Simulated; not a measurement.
**BH6NSn: one molecule under many settings**

Aim: run BH6NSn under a spread of inputs, and see what each costs and gives.

Method: the settings change from run to run; program: unnamed code, Gaussian basis.

## Step 1: The geometry

The geometry comes from an earlier relaxation with PBE0-D4 in a triple-zeta def2 set; it is a stationary point, not always the lowest conformer. Sn takes a core potential in def2 sets; no spin-orbit term is included.

9 atoms, charge 0, spin multiplicity 1.

Atoms are counted from 1 here; the program's logs count them from 0.

Bond lengths: N1–B2 1.383 Å, N1–H4 1.008 Å, N1–H5 1.007 Å, B2–Sn3 2.249 Å, B2–H6 1.197 Å, Sn3–H7 1.712 Å, Sn3–H8 1.712 Å, Sn3–H9 1.719 Å. Angles: B2–N1–H4 122.8°, B2–N1–H5 124.0°, H4–N1–H5 113.2°, N1–B2–Sn3 120.1°, N1–B2–H6 118.1°, Sn3–B2–H6 121.8°, B2–Sn3–H7 112.9°, B2–Sn3–H8 112.8°, B2–Sn3–H9 111.2°, H7–Sn3–H8 106.4°, H7–Sn3–H9 106.6°, H8–Sn3–H9 106.6°.

## Step 2: CAM-B3LYP/def2-SVP

Options: D3(BJ) dispersion, relativity set to scalar.

in.yaml reads:

```yaml
crystal:
  periodic: [false, false, false]
  atoms:
    - {symbol: N, position_ang: [-0.620008, 1.189066, -1.100410]}
    - {symbol: B, position_ang: [0.313369, 0.194803, -0.868360]}
    - {symbol: Sn, position_ang: [0.324661, -0.905113, 1.093672]}
    - {symbol: H, position_ang: [-0.661808, 1.706994, -1.964178]}
    - {symbol: H, position_ang: [-1.320916, 1.469830, -0.434569]}
    - {symbol: H, position_ang: [1.100231, -0.054074, -1.735472]}
    - {symbol: H, position_ang: [1.805531, -0.745185, 1.936838]}
    - {symbol: H, position_ang: [0.051704, -2.585265, 0.913568]}
    - {symbol: H, position_ang: [-0.904264, -0.317557, 2.141911]}
basis:
  gaussian: {orbitals: def2-SVP}
hamiltonian: {xc: {name: CAM-B3LYP}, dispersion: d3bj, pseudopotentials: {relativity: scalar}}
```

Command:

```bash
dft run in.yaml --threads 2 --pin off --events-out ev --progress --plain --max-ram 4352MiB
```

Log:

```text
Functional definition: CAM-B3LYP
  name "CAM-B3LYP"
  cite "Yanai, Tew & Handy, Chem. Phys. Lett. 393, 51 (2004) doi:10.1016/j.cplett.2004.06.011"
  cite "Iikura, Tsuneda, Yanai & Hirao, J. Chem. Phys. 115, 3540 (2001) doi:10.1063/1.1383587"
  cite "Becke, Phys. Rev. A 38, 3098 (1988) doi:10.1103/PhysRevA.38.3098"
  cite "Lee, Yang & Parr, Phys. Rev. B 37, 785 (1988) doi:10.1103/PhysRevB.37.785"
  cite "Vosko, Wilk & Nusair, Can. J. Phys. 58, 1200 (1980) doi:10.1139/p80-159"
  parameter alpha = 0.19
  parameter beta = 0.46
  parameter omega = 0.33/bohr
  parameter ac = 0.81
  # Exact exchange under (alpha + beta erf(omega r))/r, Becke's under what is left of 1/r.
  exchange = (1 - alpha - beta)*b88_x + beta*b88_x_sr(omega) + alpha*exact_x + beta*exact_x_lr(omega)
  correlation = (1 - ac)*vwn5_c + ac*lyp_c
1025 factors; their error is unknown
282 factors; integrals over basis functions are off by at most 1.1e-5 eV
mean field evaluation 1: about -8089.3853 eV, gradient 4.2e1 eV
mean field evaluation 2: about -8088.2843 eV, gradient 4.8e1 eV
mean field evaluation 4: about -8093.0424 eV, gradient 1.3e0 eV
mean field evaluation 8: about -8093.0919 eV, gradient 1.6e-1 eV
mean field -8093.09190478 eV, -297.4156418059 hartree, gradient 3.5e-5 eV, S^2 0.000000; 0 other end points of the search recorded, 0 dependent functions left out
reference -8093.09203839 eV, -297.4156467162 hartree; 20, 20 occupied and 64, 64 virtual orbitals, 1025 factors
Total energy: -8093.22215785 eV, -297.4204285179 hartree
Relativity: scalar
```

It took 1.3 s on 2 threads of Arm Neoverse V2, shared host.

## Step 3: revPBE0/def2-mTZVPP

Options: atoms shaken by 0.15 Å, high accuracy.

in.yaml reads:

```yaml
crystal:
  periodic: [false, false, false]
  atoms:
    - {symbol: N, position_ang: [-0.395945, 1.383675, -1.055855]}
    - {symbol: B, position_ang: [0.566443, 0.137415, -0.891860]}
    - {symbol: Sn, position_ang: [0.238165, -0.730901, 0.959479]}
    - {symbol: H, position_ang: [-0.672186, 1.679539, -1.861223]}
    - {symbol: H, position_ang: [-1.401072, 1.789873, -0.721874]}
    - {symbol: H, position_ang: [1.184644, 0.288048, -2.265127]}
    - {symbol: H, position_ang: [1.716595, -1.077465, 1.841061]}
    - {symbol: H, position_ang: [0.004841, -2.834394, 0.894108]}
    - {symbol: H, position_ang: [-0.632140, -0.421371, 2.126033]}
basis:
  gaussian: {orbitals: def2-mTZVPP}
hamiltonian: {xc: {name: revPBE0}}
accuracy: high
output: {forces: true}
```

Launched as before.

Log:

```text
Functional definition: revPBE0
  name "revPBE0"
  cite "Zhang & Yang, Phys. Rev. Lett. 80, 890 (1998) doi:10.1103/PhysRevLett.80.890"
  cite "Adamo & Barone, J. Chem. Phys. 110, 6158 (1999) doi:10.1063/1.478522"
  cite "Perdew, Burke & Ernzerhof, Phys. Rev. Lett. 77, 3865 (1996) doi:10.1103/PhysRevLett.77.3865"
  parameter a = 0.25
  parameter kappa = 1.245
  parameter beta = 0.06672455060314922
  exchange = (1 - a)*pbe_x(kappa = kappa, mu = beta*pi^2/3) + a*exact_x
  correlation = pbe_c(beta = beta)
2428 factors; integrals over basis functions are off by at most 3.6e-9 eV
mean field evaluation 1: about -8086.3995 eV, gradient 5.3e1 eV
mean field evaluation 2: about -8071.6875 eV, gradient 8.9e1 eV
mean field evaluation 4: about -8091.8306 eV, gradient 4.9e0 eV
mean field evaluation 8: about -8091.9989 eV, gradient 3.0e-1 eV
mean field evaluation 16: about -8091.9993 eV, gradient 6.5e-5 eV
mean field -8091.99933938 eV, -297.3754907681 hartree, gradient 1.2e-8 eV, S^2 0.000000; 0 other end points of the search recorded, 0 dependent functions left out
the calculation of the forces begins
reference -8091.99934413 eV, -297.3754909427 hartree; 20, 20 occupied and 89, 89 virtual orbitals, 2428 factors
Total energy: -8091.99934413 eV, -297.3754909427 hartree
Atom 0 at    -0.395945     1.383675    -1.055855 Å, force    -0.642518    -2.822955     6.520698 eV/Å
Atom 1 at     0.566443     0.137415    -0.891860 Å, force    -2.155500     5.634993    -5.725854 eV/Å
Atom 2 at     0.238165    -0.730901     0.959479 Å, force     3.718359    -5.636131    -0.748996 eV/Å
Atom 3 at    -0.672186     1.679539    -1.861223 Å, force     0.081085     1.900759    -7.698400 eV/Å
Atom 4 at    -1.401072     1.789873    -0.721874 Å, force     3.097501    -2.099372     1.439067 eV/Å
Atom 5 at     1.184644     0.288048    -2.265127 Å, force    -0.853485    -1.185898     3.560986 eV/Å
Atom 6 at     1.716595    -1.077465     1.841061 Å, force    -0.093845     0.400760    -0.284275 eV/Å
Atom 7 at     0.004841    -2.834394     0.894108 Å, force    -0.022376     2.366771    -0.250828 eV/Å
Atom 8 at    -0.632140    -0.421371     2.126033 Å, force    -3.129221     1.441072     3.187602 eV/Å
Dipole moment:    -0.445778     0.559036    -0.247341 e Å
```

It took 8 s on 2 threads of Arm Neoverse V2, shared host; peak memory 0.42 GiB.

Largest force 8.318 eV/Å, dipole 3.63 D.

## Step 4: PBE0-DH/def2-SVP

Set apart from the defaults: density fitting with def2-universal-jkfit, the search for lower states set to off.

in.yaml reads:

```yaml
crystal:
  periodic: [false, false, false]
  atoms:
    - {symbol: N, position_ang: [-0.620008, 1.189066, -1.100410]}
    - {symbol: B, position_ang: [0.313369, 0.194803, -0.868360]}
    - {symbol: Sn, position_ang: [0.324661, -0.905113, 1.093672]}
    - {symbol: H, position_ang: [-0.661808, 1.706994, -1.964178]}
    - {symbol: H, position_ang: [-1.320916, 1.469830, -0.434569]}
    - {symbol: H, position_ang: [1.100231, -0.054074, -1.735472]}
    - {symbol: H, position_ang: [1.805531, -0.745185, 1.936838]}
    - {symbol: H, position_ang: [0.051704, -2.585265, 0.913568]}
    - {symbol: H, position_ang: [-0.904264, -0.317557, 2.141911]}
basis:
  gaussian: {orbitals: def2-SVP, fitting: {mean_field: def2-universal-jkfit}}
hamiltonian: {xc: {name: PBE0-DH}}
scf: {lower_state_search: off}
output: {forces: true}
```

Launched as before.

Log:

```text
Functional definition: PBE0-DH
  name "PBE0-DH"
  cite "Brémond & Adamo, J. Chem. Phys. 135, 024106 (2011) doi:10.1063/1.3604569"
  cite "Perdew, Burke & Ernzerhof, Phys. Rev. Lett. 77, 3865 (1996) doi:10.1103/PhysRevLett.77.3865"
  parameter a = 1/2
  parameter c = 1/8
  exchange = (1 - a)*pbe_x + a*exact_x
  correlation = (1 - c)*pbe_c + c*(mp2_os + mp2_ss)
these checks for a lower state are left out or cut short: starts, cluster_reference, orbital_swaps, neighbouring_geometries, increment
478 factors; integrals over basis functions are off by at most 3.7e-1 eV
mean field evaluation 1: about -8084.1648 eV, gradient 3.6e1 eV
mean field evaluation 2: about -8084.1650 eV, gradient 3.6e1 eV
mean field evaluation 4: about -8086.9126 eV, gradient 3.2e0 eV
mean field evaluation 8: about -8086.9393 eV, gradient 1.8e-2 eV
mean field -8086.93927909 eV, -297.1895369823 hartree, gradient 7.1e-6 eV, S^2 0.000000; 0 other end points of the search recorded, 0 dependent functions left out
6 core orbitals not correlated: weight in the atoms' cores, before any rotation towards them, 1.000 or more for the frozen orbitals, at most 0.000 for the correlated occupied ones
reference -8086.93929970 eV, -297.1895377396 hartree; 14, 14 occupied and 64, 64 virtual orbitals, 478 factors
second order -12.90504656 eV of doubles, -0.00000000 eV of singles
the calculation of the forces begins
mean field evaluation 16: about -8086.9393 eV, gradient 7.1e-6 eV
Total energy: -8088.55243052 eV, -297.2488192038 hartree
Atom 0 at    -0.620008     1.189066    -1.100410 Å, force     0.032928    -0.038011     0.014495 eV/Å
Atom 1 at     0.313369     0.194803    -0.868360 Å, force    -0.120493     0.033360     0.139762 eV/Å
Atom 2 at     0.324661    -0.905113     1.093672 Å, force     0.006134    -0.026881     0.037560 eV/Å
Atom 3 at    -0.661808     1.706994    -1.964178 Å, force     0.008701     0.041204    -0.089533 eV/Å
Atom 4 at    -1.320916     1.469830    -0.434569 Å, force    -0.069626     0.027444     0.068859 eV/Å
Atom 5 at     1.100231    -0.054074    -1.735472 Å, force     0.142941    -0.047952    -0.152785 eV/Å
Atom 6 at     1.805531    -0.745185     1.936838 Å, force    -0.008865     0.003967    -0.007136 eV/Å
Atom 7 at     0.051704    -2.585265     0.913568 Å, force    -0.000857     0.011367    -0.002764 eV/Å
Atom 8 at    -0.904264    -0.317557     2.141911 Å, force     0.009138    -0.004498    -0.008459 eV/Å
Dipole moment:    -0.285191     0.458047    -0.348542 e Å
Checks for a lower state left out: starts, cluster_reference, orbital_swaps, neighbouring_geometries, increment
```

Wall time 3.2 s (2 threads of Arm Neoverse V2, shared host).

Largest force 0.215 eV/Å, dipole 3.09 D.

## Step 5: rPW86-PBE/ANO-RCC-VTZP

This run has multiplicity 3, atoms shaken by 0.03 Å, a point charge of 1.00 e beside it, D4 dispersion.

in.yaml reads:

```yaml
crystal:
  periodic: [false, false, false]
  atoms:
    - {symbol: N, position_ang: [-0.619550, 1.149995, -1.118394]}
    - {symbol: B, position_ang: [0.276038, 0.192088, -0.892056]}
    - {symbol: Sn, position_ang: [0.266341, -0.905991, 1.050251]}
    - {symbol: H, position_ang: [-0.644192, 1.761279, -1.964315]}
    - {symbol: H, position_ang: [-1.302922, 1.485240, -0.459850]}
    - {symbol: H, position_ang: [1.078461, -0.025910, -1.727860]}
    - {symbol: H, position_ang: [1.813124, -0.780647, 2.005630]}
    - {symbol: H, position_ang: [0.053651, -2.606465, 0.853811]}
    - {symbol: H, position_ang: [-0.907594, -0.322513, 2.132220]}
basis:
  gaussian: {orbitals: ANO-RCC-VTZP, point_charges: [{charge: 1.00, position_ang: [4.570, 0.179, -0.639]}]}
magnetization: {spin_polarized: true, initial_magnetization: 2}
hamiltonian: {xc: {name: rPW86-PBE}, dispersion: d4}
output: {forces: true}
```

The command is unchanged.

Log:

```text
Functional definition: rPW86-PBE
  name "rPW86-PBE"
  cite "Murray, Lee & Langreth, J. Chem. Theory Comput. 5, 2754 (2009) doi:10.1021/ct900365q"
  cite "Perdew, Burke & Ernzerhof, Phys. Rev. Lett. 77, 3865 (1996) doi:10.1103/PhysRevLett.77.3865"
  parent pbe
  exchange = rpw86_x
  correlation = pbe_c
1505 factors; their error is unknown
mean field evaluation 1: about -170362.5454 eV, gradient 6.0e1 eV
mean field evaluation 2: about -170164.1646 eV, gradient 1.5e2 eV
mean field evaluation 4: about -170371.0722 eV, gradient 3.6e1 eV
mean field evaluation 8: about -170380.2803 eV, gradient 3.8e0 eV
mean field evaluation 16: about -170380.3208 eV, gradient 2.9e-2 eV
mean field evaluation 32: about -170377.3704 eV, gradient 1.8e1 eV
mean field evaluation 64: about -170379.0718 eV, gradient 2.4e0 eV
mean field -170380.32076976 eV, -6261.3613003593 hartree, gradient 1.2e-5 eV, S^2 2.004271; 8 other end points of the search recorded, 0 dependent functions left out
the calculation of the forces begins
reference -170380.32097496 eV, -6261.3613079004 hartree; 35, 33 occupied and 177, 179 virtual orbitals, 1505 factors
Total energy: -170380.48908245 eV, -6261.3674857366 hartree
Relativity: scalar
Atom 0 at    -0.619550     1.149995    -1.118394 Å, force    -3.077773     3.644950    -0.959848 eV/Å
Atom 1 at     0.276038     0.192088    -0.892056 Å, force     2.022637    -1.260314    -0.963226 eV/Å
Atom 2 at     0.266341    -0.905991     1.050251 Å, force     1.079431    -0.709635     1.450981 eV/Å
Atom 3 at    -0.644192     1.761279    -1.964315 Å, force     0.287590    -0.751969     0.852877 eV/Å
Atom 4 at    -1.302922     1.485240    -0.459850 Å, force    -0.353279     0.090617     0.160713 eV/Å
Atom 5 at     1.078461    -0.025910    -1.727860 Å, force     0.916794    -1.133047     0.186691 eV/Å
Atom 6 at     1.813124    -0.780647     2.005630 Å, force    -0.229346    -0.051490    -0.326979 eV/Å
Atom 7 at     0.053651    -2.606465     0.853811 Å, force     0.073104    -0.278447    -0.330695 eV/Å
Atom 8 at    -0.907594    -0.322513     2.132220 Å, force    -0.386054     0.440311    -0.100808 eV/Å
Dipole moment:    -0.913260     0.160066     0.106971 e Å
```

It took 68 s on 2 threads of Arm Neoverse V2, shared host; peak memory 0.76 GiB.

Largest force 4.866 eV/Å, dipole 4.48 D, ⟨S²⟩ 2.004.

## Step 6: PBE/def2-TZVPP

Set apart from the defaults: charge +1, multiplicity 2, restricted open-shell orbitals, finite nuclei.

in.yaml reads:

```yaml
crystal:
  periodic: [false, false, false]
  atoms:
    - {symbol: N, position_ang: [-0.620008, 1.189066, -1.100410]}
    - {symbol: B, position_ang: [0.313369, 0.194803, -0.868360]}
    - {symbol: Sn, position_ang: [0.324661, -0.905113, 1.093672]}
    - {symbol: H, position_ang: [-0.661808, 1.706994, -1.964178]}
    - {symbol: H, position_ang: [-1.320916, 1.469830, -0.434569]}
    - {symbol: H, position_ang: [1.100231, -0.054074, -1.735472]}
    - {symbol: H, position_ang: [1.805531, -0.745185, 1.936838]}
    - {symbol: H, position_ang: [0.051704, -2.585265, 0.913568]}
    - {symbol: H, position_ang: [-0.904264, -0.317557, 2.141911]}
basis:
  gaussian: {orbitals: def2-TZVPP, nuclear_model: gaussian}
total_charge: 1
magnetization: {spin_polarized: false, initial_magnetization: 1}
hamiltonian: {xc: {name: PBE}}
```

The command is unchanged.

Log:

```text
Functional definition: PBE
  name "PBE"
  cite "Perdew, Burke & Ernzerhof, Phys. Rev. Lett. 77, 3865 (1996) doi:10.1103/PhysRevLett.77.3865"
  parent pbe
  parameter kappa = 0.804
  parameter beta = 0.06672455060314922
  exchange = pbe_x(kappa = kappa, mu = beta*pi^2/3)
  correlation = pbe_c(beta = beta)
1066 factors; their error is unknown
mean field evaluation 1: about -8062.1084 eV, gradient 9.8e1 eV
mean field evaluation 2: about -7869.2083 eV, gradient 1.9e2 eV
mean field evaluation 4: about -8079.8643 eV, gradient 4.0e1 eV
mean field evaluation 8: about -8083.8301 eV, gradient 7.0e0 eV
mean field evaluation 16: about -8084.0120 eV, gradient 5.6e-2 eV
mean field evaluation 32: about -8062.0916 eV, gradient 9.8e1 eV
mean field evaluation 64: about -8027.1927 eV, gradient 4.6e1 eV
mean field -8084.00104059 eV, -297.0815587089 hartree, gradient 2.6e-5 eV, S^2 0.750000; 7 other end points of the search recorded, 0 dependent functions left out
reference -8084.00109008 eV, -297.0815605275 hartree; 20, 19 occupied and 176, 177 virtual orbitals, 1066 factors
Total energy: -8084.00109008 eV, -297.0815605275 hartree
```

Run time: 12 s. Hardware: 2 threads of Arm Neoverse V2, shared host.

## Step 7: PBE0-DH/def2-mTZVPP

This run has a point charge of 2.00 e beside it, high accuracy.

in.yaml: that of step 6 with these lines changed.

```diff
@@ -13,5 +13,5 @@
 basis:
-  gaussian: {orbitals: def2-TZVPP, nuclear_model: gaussian}
-total_charge: 1
-magnetization: {spin_polarized: false, initial_magnetization: 1}
-hamiltonian: {xc: {name: PBE}}
+  gaussian: {orbitals: def2-mTZVPP, point_charges: [{charge: 2.00, position_ang: [5.032, -0.248, 0.850]}]}
+hamiltonian: {xc: {name: PBE0-DH}}
+accuracy: high
+output: {forces: true}
```

The command is unchanged.

Log:

```text
Functional definition: PBE0-DH
  name "PBE0-DH"
  cite "Brémond & Adamo, J. Chem. Phys. 135, 024106 (2011) doi:10.1063/1.3604569"
  cite "Perdew, Burke & Ernzerhof, Phys. Rev. Lett. 77, 3865 (1996) doi:10.1103/PhysRevLett.77.3865"
  parameter a = 1/2
  parameter c = 1/8
  exchange = (1 - a)*pbe_x + a*exact_x
  correlation = (1 - c)*pbe_c + c*(mp2_os + mp2_ss)
2434 factors; integrals over basis functions are off by at most 3.6e-9 eV
mean field evaluation 1: about -8087.0294 eV, gradient 3.9e1 eV
mean field evaluation 2: about -8087.0641 eV, gradient 3.9e1 eV
mean field evaluation 4: about -8090.1330 eV, gradient 4.5e0 eV
mean field evaluation 8: about -8090.1828 eV, gradient 3.9e-2 eV
mean field evaluation 16: about -8090.1828 eV, gradient 6.9e-6 eV
mean field -8090.18276933 eV, -297.3087330502 hartree, gradient 8.7e-8 eV, S^2 0.000000; 0 other end points of the search recorded, 0 dependent functions left out
6 core orbitals not correlated: weight in the atoms' cores, before any rotation towards them, 1.000 or more for the frozen orbitals, at most 0.000 for the correlated occupied ones
reference -8090.18277184 eV, -297.3087331423 hartree; 14, 14 occupied and 89, 89 virtual orbitals, 2434 factors
second order -14.83307397 eV of doubles, -0.00000000 eV of singles
the calculation of the forces begins
Total energy: -8092.03690609 eV, -297.3768713191 hartree
Atom 0 at    -0.620008     1.189066    -1.100410 Å, force     0.395600    -0.304912     0.218368 eV/Å
Atom 1 at     0.313369     0.194803    -0.868360 Å, force    -0.098150     0.411330    -0.200087 eV/Å
Atom 2 at     0.324661    -0.905113     1.093672 Å, force    -1.212708    -0.195916    -0.097240 eV/Å
Atom 3 at    -0.661808     1.706994    -1.964178 Å, force    -0.078220    -0.101048     0.017054 eV/Å
Atom 4 at    -1.320916     1.469830    -0.434569 Å, force    -0.006943     0.005627    -0.087269 eV/Å
Atom 5 at     1.100231    -0.054074    -1.735472 Å, force     0.023833     0.044707     0.008841 eV/Å
Atom 6 at     1.805531    -0.745185     1.936838 Å, force     0.814623     0.080408     0.034277 eV/Å
Atom 7 at     0.051704    -2.585265     0.913568 Å, force     0.268950     0.200879     0.053208 eV/Å
Atom 8 at    -0.904264    -0.317557     2.141911 Å, force     0.422935    -0.048855    -0.084772 eV/Å
Dipole moment:    -0.941665     0.440404    -0.443268 e Å
```

It took 20 s on 2 threads of Arm Neoverse V2, shared host; peak memory 0.55 GiB.

Largest force 1.232 eV/Å, dipole 5.43 D.

## Step 8: revPBE0/def2-SVP

This run has D4 dispersion.

in.yaml: that of step 7 with these lines changed.

```diff
@@ -13,5 +13,4 @@
 basis:
-  gaussian: {orbitals: def2-mTZVPP, point_charges: [{charge: 2.00, position_ang: [5.032, -0.248, 0.850]}]}
-hamiltonian: {xc: {name: PBE0-DH}}
-accuracy: high
+  gaussian: {orbitals: def2-SVP}
+hamiltonian: {xc: {name: revPBE0}, dispersion: d4}
 output: {forces: true}
```

Launched as before.

Log:

```text
Functional definition: revPBE0
  name "revPBE0"
  cite "Zhang & Yang, Phys. Rev. Lett. 80, 890 (1998) doi:10.1103/PhysRevLett.80.890"
  cite "Adamo & Barone, J. Chem. Phys. 110, 6158 (1999) doi:10.1063/1.478522"
  cite "Perdew, Burke & Ernzerhof, Phys. Rev. Lett. 77, 3865 (1996) doi:10.1103/PhysRevLett.77.3865"
  parameter a = 0.25
  parameter kappa = 1.245
  parameter beta = 0.06672455060314922
  exchange = (1 - a)*pbe_x(kappa = kappa, mu = beta*pi^2/3) + a*exact_x
  correlation = pbe_c(beta = beta)
936 factors; integrals over basis functions are off by at most 1.2e-3 eV
mean field evaluation 1: about -8090.0611 eV, gradient 4.4e1 eV
mean field evaluation 2: about -8086.0003 eV, gradient 6.0e1 eV
mean field evaluation 4: about -8094.1386 eV, gradient 2.1e0 eV
mean field evaluation 8: about -8094.2699 eV, gradient 7.9e-2 eV
mean field evaluation 16: about -8094.2699 eV, gradient 3.4e-6 eV
mean field -8094.26988687 eV, -297.4589318493 hartree, gradient 3.5e-6 eV, S^2 0.000000; 0 other end points of the search recorded, 0 dependent functions left out
the calculation of the forces begins
reference -8094.26992591 eV, -297.4589332841 hartree; 20, 20 occupied and 64, 64 virtual orbitals, 936 factors
Total energy: -8094.61438088 eV, -297.4715917706 hartree
Atom 0 at    -0.620008     1.189066    -1.100410 Å, force     0.014999    -0.031711     0.033230 eV/Å
Atom 1 at     0.313369     0.194803    -0.868360 Å, force    -0.025449    -0.069959     0.166981 eV/Å
Atom 2 at     0.324661    -0.905113     1.093672 Å, force     0.000813     0.020897    -0.038913 eV/Å
Atom 3 at    -0.661808     1.706994    -1.964178 Å, force    -0.015771     0.146513    -0.238451 eV/Å
Atom 4 at    -1.320916     1.469830    -0.434569 Å, force    -0.203218     0.090462     0.178578 eV/Å
Atom 5 at     1.100231    -0.054074    -1.735472 Å, force     0.228722    -0.084266    -0.230709 eV/Å
Atom 6 at     1.805531    -0.745185     1.936838 Å, force     0.112427     0.013541     0.064550 eV/Å
Atom 7 at     0.051704    -2.585265     0.913568 Å, force    -0.021478    -0.127915    -0.013842 eV/Å
Atom 8 at    -0.904264    -0.317557     2.141911 Å, force    -0.091044     0.042438     0.078576 eV/Å
Dipole moment:    -0.286890     0.461208    -0.351454 e Å
```

It took 1.6 s on 2 threads of Arm Neoverse V2, shared host.

Largest force 0.336 eV/Å, dipole 3.11 D.

[end of part 1 of 2]
